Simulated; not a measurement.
**FeNH (singlet): the correlation ladder at distance Fe1–N2 = 2.893 Å, def2-SVP**

How much of the correlation energy of FeNH (singlet) does each wave-function method recover here?

Method: def2-SVP, core rule «outside noble gas», up to 10 orbitals frozen; program: unnamed code, Gaussian basis.

To be run: UHF; CCSD(T) on RHF; CISD; CCSDT(Q) on UHF; CASSCF and MRCISD+Q, 2 electrons in 2 orbitals; CASSCF and NEVPT2, 2 electrons in 2 orbitals; CASSCF and NEVPT2, 14 electrons in 11 orbitals.

45 further runs of the same task are left out: 12 for a known fault of the program, 1 for a mislabelled method, 26 that didn't finish, 6 set aside as unsound or not needed.

### Step 1. The system

The geometry derives from a PBE0/def2-TZVP stationary point (not a proven minimum). One bond is set to the value named and the two fragments are kept rigid.

3 atoms, charge 0, spin multiplicity 1.

Atoms are counted from 1 here; the program's logs count them from 0.

Bond lengths: N2–H3 1.019 Å.

Coordinates:

```mol
FeHN
  3D, bonds by distance, orders not assigned

  3  1  0  0  0  0  0  0  0  0999 V2000
    0.0000    0.0000    2.2684 Fe  0  0
    0.0000    0.0000   -0.6246 N   0  0
    0.0000    0.0000   -1.6438 H   0  0
  2  3  8  0
M  END
```

In the tables R marks a restricted determinant and U an unrestricted one; 'pair' is the active space of 2 electrons in 2 orbitals; 'valence' is the active space of 14 electrons in 11 orbitals; energies count from the table's Hartree-Fock row.

### Step 2. UHF

File in.yaml:

```yaml
crystal:
  periodic: [false, false, false]
  atoms:
    - {symbol: Fe, position_ang: [0.000000, 0.000000, 2.268399]}
    - {symbol: N, position_ang: [0.000000, 0.000000, -0.624601]}
    - {symbol: H, position_ang: [0.000000, 0.000000, -1.643799]}
basis:
  gaussian: {orbitals: def2-SVP}
magnetization: {spin_polarized: true, initial_magnetization: 0}
hamiltonian: {xc: hf}
output: {orbitals: {seedname: orbitals}}
```

The run is started by

```
dft run in.yaml --threads 1 --pin off --events-out ev --progress --plain --max-ram 2393MiB
```

Log:

```text
Functional definition: HF
  name "HF"
  cite "Fock, Z. Phys. 61, 126 (1930) doi:10.1007/BF01340294"
  parent pbe
  exchange = exact_x
  correlation = 0
530 factors; integrals over basis functions are off by at most 8.6e-4 eV
mean field evaluation 1: about -35721.2593 eV, gradient 1.4e2 eV
mean field evaluation 2: about -35721.2729 eV, gradient 1.4e2 eV
mean field evaluation 4: about -35796.4858 eV, gradient 8.6e1 eV
mean field evaluation 8: about -35824.8404 eV, gradient 7.1e0 eV
mean field evaluation 16: about -35825.3894 eV, gradient 2.2e0 eV
mean field evaluation 32: about -35833.9974 eV, gradient 2.0e-1 eV
mean field evaluation 64: about -35838.2487 eV, gradient 1.0e-1 eV
mean field evaluation 96: about -35838.2580 eV, gradient 3.5e-1 eV
mean field evaluation 128: about -35838.2572 eV, gradient 1.7e-4 eV
mean field evaluation 160: about -35838.2538 eV, gradient 2.1e-1 eV
mean field evaluation 192: about -35835.5351 eV, gradient 2.7e0 eV
mean field evaluation 224: about -35839.3548 eV, gradient 8.5e-2 eV
mean field evaluation 256: about -35834.0131 eV, gradient 7.2e-1 eV
mean field evaluation 288: about -35834.7216 eV, gradient 1.6e0 eV
mean field evaluation 320: about -35836.4155 eV, gradient 6.9e-1 eV
mean field evaluation 352: about -35836.5006 eV, gradient 2.3e-2 eV
mean field evaluation 384: about -35836.4991 eV, gradient 1.2e-2 eV
mean field evaluation 416: about -35839.5256 eV, gradient 9.9e-1 eV
mean field evaluation 448: about -35839.5554 eV, gradient 8.5e0 eV
mean field evaluation 480: about -35839.6782 eV, gradient 2.1e0 eV
mean field evaluation 512: about -35839.6752 eV, gradient 4.2e-1 eV
mean field evaluation 544: about -35805.9631 eV, gradient 4.6e1 eV
mean field evaluation 576: about -35799.6181 eV, gradient 7.3e1 eV
mean field evaluation 608: about -35826.0062 eV, gradient 4.7e1 eV
mean field evaluation 640: about -35824.5173 eV, gradient 4.8e0 eV
mean field evaluation 672: about -35839.7103 eV, gradient 5.2e-2 eV
mean field evaluation 704: about -35839.7138 eV, gradient 1.7e-2 eV
mean field evaluation 736: about -35839.6751 eV, gradient 1.1e-1 eV
mean field evaluation 768: about -35839.3460 eV, gradient 1.7e0 eV
mean field evaluation 800: about -35839.7075 eV, gradient 1.9e-1 eV
mean field evaluation 832: about -35839.5244 eV, gradient 1.2e-1 eV
mean field evaluation 864: about -35838.2302 eV, gradient 1.2e0 eV
mean field evaluation 896: about -35835.4697 eV, gradient 2.3e1 eV
mean field evaluation 928: about -35837.6150 eV, gradient 1.0e0 eV
mean field evaluation 960: about -35837.4067 eV, gradient 8.4e-1 eV
mean field evaluation 992: about -35837.9899 eV, gradient 3.0e-1 eV
mean field evaluation 1024: about -35838.2357 eV, gradient 2.6e-1 eV
mean field evaluation 1056: about -35839.7140 eV, gradient 1.6e-1 eV
mean field evaluation 1088: about -35839.6999 eV, gradient 4.6e-1 eV
mean field evaluation 1120: about -35839.6770 eV, gradient 1.4e-1 eV
mean field evaluation 1152: about -35839.4975 eV, gradient 3.1e0 eV
mean field evaluation 1184: about -35839.4642 eV, gradient 7.6e-1 eV
mean field evaluation 1216: about -35838.0458 eV, gradient 9.1e-1 eV
mean field evaluation 1248: about -35827.3203 eV, gradient 2.6e1 eV
mean field evaluation 1280: about -35838.1610 eV, gradient 5.0e0 eV
mean field evaluation 1312: about -35837.8060 eV, gradient 3.5e-1 eV
mean field evaluation 1344: about -35837.9017 eV, gradient 5.3e-4 eV
mean field evaluation 1376: about -35839.2773 eV, gradient 9.3e0 eV
mean field -35839.71895063 eV, -1317.0853784016 hartree, gradient 6.8e-6 eV, S^2 2.974383; 31 other end points of the search recorded, 0 dependent functions left out
reference -35839.71895063 eV, -1317.0853784016 hartree; 17, 17 occupied and 33, 33 virtual orbitals, 530 factors
Total energy: -35839.71895063 eV, -1317.0853784016 hartree
```

It took 19 s on 1 thread of Intel Xeon 6975P-C, shared host.

From the report: ⟨S²⟩ of the determinant 2.974 (pure singlet: 0.00). The determinant is far from a pure spin state, so its energy mixes those of several spin states (harmless only where they are near-degenerate, as at dissociation).

The unrestricted solution breaks the spin symmetry, so the restricted determinant is unstable here.

### Step 3. CCSD(T) on RHF

in.yaml: that of step 2 with these lines changed.

```diff
@@ -8,4 +8,3 @@
   gaussian: {orbitals: def2-SVP}
-magnetization: {spin_polarized: true, initial_magnetization: 0}
-hamiltonian: {xc: hf}
-output: {orbitals: {seedname: orbitals}}
+magnetization: {spin_polarized: false}
+correlation: {method: ccsd_t, electrons: outside_noble_gas}
```

Same command.

Log:

```text
Functional definition: HF
  name "HF"
  cite "Fock, Z. Phys. 61, 126 (1930) doi:10.1007/BF01340294"
  parent pbe
  exchange = exact_x
  correlation = 0
530 factors; integrals over basis functions are off by at most 8.6e-4 eV
mean field evaluation 1: about -35721.2593 eV, gradient 1.9e2 eV
mean field evaluation 2: about -35721.2729 eV, gradient 1.9e2 eV
mean field evaluation 4: about -35796.4858 eV, gradient 1.2e2 eV
mean field evaluation 8: about -35824.8404 eV, gradient 1.0e1 eV
mean field evaluation 16: about -35825.3892 eV, gradient 3.1e0 eV
mean field evaluation 32: about -35834.0030 eV, gradient 1.9e-2 eV
mean field evaluation 64: about -35834.0348 eV, gradient 1.2e-5 eV
mean field evaluation 96: about -35832.6122 eV, gradient 1.6e0 eV
mean field evaluation 128: about -35815.1472 eV, gradient 6.2e1 eV
mean field evaluation 160: about -35834.0030 eV, gradient 4.6e-2 eV
mean field evaluation 192: about -35834.0208 eV, gradient 3.8e-2 eV
mean field evaluation 224: about -35833.9988 eV, gradient 2.6e-2 eV
mean field evaluation 256: about -35834.0348 eV, gradient 5.8e-4 eV
mean field evaluation 288: about -35834.0334 eV, gradient 1.5e0 eV
mean field evaluation 320: about -35832.8236 eV, gradient 1.1e1 eV
mean field evaluation 352: about -35833.9837 eV, gradient 1.0e-6 eV
mean field evaluation 384: about -35832.5724 eV, gradient 9.1e-1 eV
mean field evaluation 416: about -35833.9309 eV, gradient 6.7e0 eV
mean field evaluation 448: about -35834.0346 eV, gradient 4.4e-1 eV
mean field evaluation 480: about -35821.0538 eV, gradient 5.6e1 eV
mean field evaluation 512: about -35832.5246 eV, gradient 8.9e0 eV
mean field evaluation 544: about -35833.9837 eV, gradient 2.3e-4 eV
mean field evaluation 576: about -35828.2996 eV, gradient 2.7e0 eV
mean field evaluation 608: about -35827.1280 eV, gradient 5.6e0 eV
mean field evaluation 640: about -35834.0257 eV, gradient 5.6e-1 eV
mean field evaluation 672: about -35834.0339 eV, gradient 1.5e-1 eV
mean field evaluation 704: about -35833.9837 eV, gradient 1.1e-1 eV
mean field evaluation 736: about -35832.8245 eV, gradient 5.0e0 eV
mean field evaluation 768: about -35832.6107 eV, gradient 1.1e-1 eV
mean field evaluation 800: about -35832.6053 eV, gradient 3.7e-4 eV
mean field evaluation 832: about -35831.2554 eV, gradient 5.8e0 eV
mean field evaluation 864: about -35828.3274 eV, gradient 1.7e-2 eV
mean field evaluation 896: about -35825.0085 eV, gradient 5.5e0 eV
mean field evaluation 928: about -35823.6233 eV, gradient 2.1e0 eV
mean field evaluation 960: about -35816.5210 eV, gradient 7.8e1 eV
mean field evaluation 992: about -35833.9837 eV, gradient 7.7e-3 eV
mean field evaluation 1024: about -35834.0031 eV, gradient 5.8e-4 eV
mean field evaluation 1056: about -35832.6107 eV, gradient 4.0e-3 eV
mean field evaluation 1088: about -35828.1665 eV, gradient 1.4e1 eV
mean field evaluation 1120: about -35832.6107 eV, gradient 1.4e-3 eV
mean field evaluation 1152: about -35833.9837 eV, gradient 9.0e-3 eV
mean field evaluation 1184: about -35823.0590 eV, gradient 6.5e0 eV
mean field evaluation 1216: about -35832.6107 eV, gradient 1.4e-3 eV
mean field evaluation 1248: about -35833.8175 eV, gradient 7.7e0 eV
mean field evaluation 1280: about -35821.6882 eV, gradient 4.5e1 eV
mean field evaluation 1312: about -35830.3230 eV, gradient 2.9e1 eV
mean field evaluation 1344: about -35834.0348 eV, gradient 7.1e-3 eV
mean field evaluation 1376: about -35828.0423 eV, gradient 9.9e0 eV
mean field -35834.03480736 eV, -1316.8764899893 hartree, gradient 2.6e-10 eV, S^2 0.000000; 23 other end points of the search recorded, 0 dependent functions left out; unrestricted orbitals would lower it
mean field evaluation 1408: about -35838.2125 eV, gradient 7.5e-1 eV
mean field evaluation 1440: about -35838.2582 eV, gradient 1.6e-3 eV
mean field evaluation 1472: about -35832.6403 eV, gradient 4.2e-2 eV
mean field evaluation 1504: about -35825.2032 eV, gradient 4.4e0 eV
mean field evaluation 1536: about -35834.0031 eV, gradient 4.1e-2 eV
mean field evaluation 1568: about -35838.2499 eV, gradient 2.8e-1 eV
mean field evaluation 1600: about -35838.2519 eV, gradient 1.4e0 eV
mean field evaluation 1632: about -35838.2558 eV, gradient 7.4e-2 eV
mean field evaluation 1664: about -35838.2294 eV, gradient 2.1e-1 eV
mean field evaluation 1696: about -35838.2576 eV, gradient 4.3e-3 eV
mean field evaluation 1728: about -35839.0882 eV, gradient 6.3e0 eV
mean field evaluation 1760: about -35839.3550 eV, gradient 1.1e-2 eV
mean field evaluation 1792: about -35795.2563 eV, gradient 6.5e1 eV
mean field evaluation 1824: about -35836.4728 eV, gradient 1.4e0 eV
mean field evaluation 1856: about -35836.3920 eV, gradient 6.2e0 eV
mean field evaluation 1888: about -35836.4791 eV, gradient 1.8e-1 eV
mean field evaluation 1920: about -35839.5193 eV, gradient 7.5e-1 eV
mean field evaluation 1952: about -35839.7015 eV, gradient 7.9e-1 eV
mean field evaluation 1984: about -35839.7173 eV, gradient 2.9e-2 eV
mean field evaluation 2016: about -35839.7112 eV, gradient 6.4e-2 eV
mean field evaluation 2048: about -35839.7106 eV, gradient 1.8e-2 eV
mean field evaluation 2080: about -35839.7057 eV, gradient 1.4e-2 eV
mean field evaluation 2112: about -35834.4799 eV, gradient 6.0e-1 eV
mean field evaluation 2144: about -35799.6181 eV, gradient 7.3e1 eV
mean field evaluation 2176: about -35839.7077 eV, gradient 2.1e-1 eV
mean field evaluation 2208: about -35832.2798 eV, gradient 7.4e0 eV
mean field evaluation 2240: about -35838.2542 eV, gradient 4.8e-2 eV
mean field evaluation 2272: about -35839.7167 eV, gradient 4.6e-2 eV
mean field evaluation 2304: about -35839.7176 eV, gradient 4.5e-3 eV
mean field evaluation 2336: about -35839.6952 eV, gradient 2.7e0 eV
mean field evaluation 2368: about -35839.7190 eV, gradient 2.8e-4 eV
mean field evaluation 2400: about -35839.7034 eV, gradient 5.6e-2 eV
mean field evaluation 2432: about -35839.7170 eV, gradient 4.2e-2 eV
mean field evaluation 2464: about -35837.8382 eV, gradient 1.4e0 eV
mean field evaluation 2496: about -35837.9966 eV, gradient 2.1e-1 eV
mean field evaluation 2528: about -35838.2525 eV, gradient 7.4e-1 eV
mean field evaluation 2560: about -35838.2563 eV, gradient 2.9e-4 eV
determinant -35834.03480736 eV, -1316.8764899893 hartree, with singles and doubles -35842.01185265 eV, -1317.1696409968 hartree
determinant -35834.03476495 eV, -1316.8764884306 hartree, with singles and doubles -35842.01165522 eV, -1317.1696337411 hartree
determinant -35834.00312107 eV, -1316.8753255398 hartree, with singles and doubles -35841.96201707 eV, -1317.1678095730 hartree
determinant -35833.98374542 eV, -1316.8746134975 hartree, with singles and doubles -35841.93807620 eV, -1317.1669297623 hartree
determinant -35832.61070136 eV, -1316.8241550591 hartree, with singles and doubles -35841.15787650 eV, -1317.1382579521 hartree
determinant -35832.60528037 eV, -1316.8239558412 hartree, with singles and doubles -35841.16361051 eV, -1317.1384686731 hartree
determinant -35832.57606223 eV, -1316.8228820947 hartree, with singles and doubles -35841.14613813 eV, -1317.1378265750 hartree
determinant -35834.03480736 eV, -1316.8764899893 hartree, with singles and doubles -35842.13847981 eV, -1317.1742944590 hartree
determinant -35834.03476495 eV, -1316.8764884306 hartree, with singles and doubles -35842.13814717 eV, -1317.1742822347 hartree
determinant -35834.00312107 eV, -1316.8753255398 hartree, with singles and doubles -35842.07899764 eV, -1317.1721085296 hartree
determinant -35833.98374542 eV, -1316.8746134975 hartree, with singles and doubles -35842.04927372 eV, -1317.1710161957 hartree
mean field evaluation 2592: about -35834.0217 eV, gradient 2.7e0 eV
unrestricted determinant -35839.71760226 eV, -1317.0853288498 hartree, S^2 2.9927
10 core orbitals not correlated: weight in the atoms' cores, before any rotation towards them, 1.000 or more for the frozen orbitals, at most 0.000 for the correlated occupied ones
reference -35834.03480736 eV, -1316.8764899893 hartree; 7, 7 occupied and 33, 33 virtual orbitals, 530 factors
second order -6.51229539 eV of doubles, -0.00000000 eV of singles
cycle   1  -8.10367347 eV  change   -1.0e-6 eV  update   9.6e-6
perturbative correction -0.35462951 eV, -0.0130323942 hartree
WARN: the results are in doubt because among natural orbitals the method converges to other amplitudes
Total energy: -35842.49311034 eV, -1317.1873268907 hartree
In doubt: among natural orbitals the method converges to other amplitudes
```

Wall time 36 s (1 thread of Intel Xeon 6975P-C, shared host).

From the report: correlation -8.4583 eV; T1 0.054; largest double amplitude 0.35. The program marks this result as in doubt; its last lines say why.

### Step 4. CISD

in.yaml: that of step 3 with these lines changed.

```diff
@@ -8,3 +8,2 @@
   gaussian: {orbitals: def2-SVP}
-magnetization: {spin_polarized: false}
-correlation: {method: ccsd_t, electrons: outside_noble_gas}
+correlation: {active_space: {ras: {orbitals: [7, 0, 33], electrons: 14, max_holes: 2, max_particles: 2}, fixed_orbitals: true}}
```

Same command.

Log:

```text
Functional definition: HF
  name "HF"
  cite "Fock, Z. Phys. 61, 126 (1930) doi:10.1007/BF01340294"
  parent pbe
  exchange = exact_x
  correlation = 0
530 factors; integrals over basis functions are off by at most 8.6e-4 eV
mean field evaluation 1: about -35721.2593 eV, gradient 1.9e2 eV
mean field evaluation 2: about -35721.2729 eV, gradient 1.9e2 eV
mean field evaluation 4: about -35796.4858 eV, gradient 1.2e2 eV
mean field evaluation 8: about -35824.8404 eV, gradient 1.0e1 eV
mean field evaluation 16: about -35825.3892 eV, gradient 3.1e0 eV
mean field evaluation 32: about -35834.0030 eV, gradient 1.9e-2 eV
mean field evaluation 64: about -35834.0348 eV, gradient 1.2e-5 eV
mean field evaluation 96: about -35834.0348 eV, gradient 1.3e-5 eV
mean field evaluation 128: about -35834.0036 eV, gradient 1.9e0 eV
mean field evaluation 160: about -35834.0339 eV, gradient 5.8e-2 eV
mean field evaluation 192: about -35834.0346 eV, gradient 5.3e-3 eV
mean field evaluation 224: about -35834.0338 eV, gradient 1.2e0 eV
mean field evaluation 256: about -35834.0348 eV, gradient 4.6e-3 eV
mean field evaluation 288: about -35834.0031 eV, gradient 2.8e-6 eV
mean field evaluation 320: about -35827.2392 eV, gradient 2.5e1 eV
mean field evaluation 352: about -35825.0984 eV, gradient 1.2e1 eV
mean field evaluation 384: about -35833.9837 eV, gradient 3.3e-3 eV
mean field evaluation 416: about -35834.0348 eV, gradient 4.4e-2 eV
mean field evaluation 448: about -35832.9492 eV, gradient 2.5e0 eV
mean field evaluation 480: about -35834.0348 eV, gradient 7.4e-5 eV
mean field -35834.03480736 eV, -1316.8764899893 hartree, gradient 2.6e-10 eV, S^2 0.000000; 21 other end points of the search recorded, 0 dependent functions left out
reference -35834.03480736 eV, -1316.8764899893 hartree; 17, 17 occupied and 33, 33 virtual orbitals, 530 factors
state -35841.12946033 eV, -1317.1372136768 hartree
Total energy: -35841.12946033 eV, -1317.1372136768 hartree
```

It took 5.5 s on 1 thread of Intel Xeon 6975P-C, shared host.

From the report: 19,280 determinants.

(Part 1 of 2 ends here.)
